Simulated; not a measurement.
# Si8B: the cost of one run

Program: an electronic-structure code. Level of theory: DFT PBE, scalar-relativistic, plane waves, PAW. These are calculated values, not measurements.

## Step 1: The starting structure

The structure is monoclinic, space group Pm (No. 6). The conventional cell has a = 5.431 Å, b = 3.840 Å, c = 25.760 Å, α = 90.00°, β = 90.00°, γ = 90.00°. Si (site symmetry m) is surrounded by 3 Si at 2.35 Å. Si (site symmetry m) is surrounded by 4 Si at 2.35 Å. Si (site symmetry m) is surrounded by 4 Si at 2.35 Å and 2 B at 2.38 Å. Si (site symmetry m) has 1 B at 1.95 Å as nearest neighbours. Around Si (site symmetry m) lie 3 Si at 2.35 Å and 2 B at 2.41 Å. Only part of the 9 independent sites is listed.

As a file:

```
CELL_PARAMETERS angstrom
3.84025 0.00000 0.00000
0.00000 5.43094 0.00000
0.00000 0.00000 25.76038
ATOMIC_POSITIONS crystal
Si 0.50000 0.00000 0.38819
Si 0.00000 0.25000 0.38819
Si 0.00000 0.50000 0.46273
Si 0.50000 0.75000 0.46273
Si 0.50000 0.00000 0.53727
Si 0.00000 0.25000 0.53727
Si 0.00000 0.50000 0.61181
Si 0.50000 0.75000 0.61181
B 0.00000 0.00000 0.59162
```

Slab cut from the bulk at the bulk's listed lattice constants, lower half held.

## Step 2: Relaxing the atoms

The input, input.yaml:

```yaml
crystal:
  lattice:
    - [3.8402545, 0.0, 0.0]
    - [0.0, 5.43094, 0.0]
    - [0.0, 0.0, 25.7603818893]
  atoms:
    - { symbol: Si, position: [0.5, 0.0, 0.3881930028] }
    - { symbol: Si, position: [0.0, 0.25, 0.3881930028] }
    - { symbol: Si, position: [0.0, 0.5, 0.4627310009] }
    - { symbol: Si, position: [0.5, 0.75, 0.4627310009] }
    - { symbol: Si, position: [0.5, 0.0, 0.5372689991] }
    - { symbol: Si, position: [0.0, 0.25, 0.5372689991] }
    - { symbol: Si, position: [0.0, 0.5, 0.6118069972] }
    - { symbol: Si, position: [0.5, 0.75, 0.6118069972] }
    - { symbol: B, position: [0.0, 0.0, 0.591620961] }
basis:
  ecutwfc: 420
  fft_grid_basis: typed
kpoints:
  mp_grid: { grid: [7, 5, 1] }
hamiltonian:
  xc: pbe
scf:
  occupations: { method: gaussian, width: 0.1 }
output:
  forces: true
  eigenvalues: true
efield:
  axis: 3
  dipole_correction: true
  ramp_width: 0.04
relax:
  adjacent_minimum: "off"
  f_tol: 0.04
  max_steps: 40
  constraints: [{ sites: [0, 1, 2, 3] }]
```

Launch:

```bash
$ dft run input.yaml --threads 4 --pin off --max-ram 8192MiB --backend cpu --events-out ev --progress --plain --runs-dir out
```

**Question.** How long does this run take on 4 threads of Intel Xeon Platinum 8259CL at 2.50GHz (Skylake/Cascade Lake), shared host, and how much memory does it need?

About 1.7 min, with a peak of 0.98 GiB.
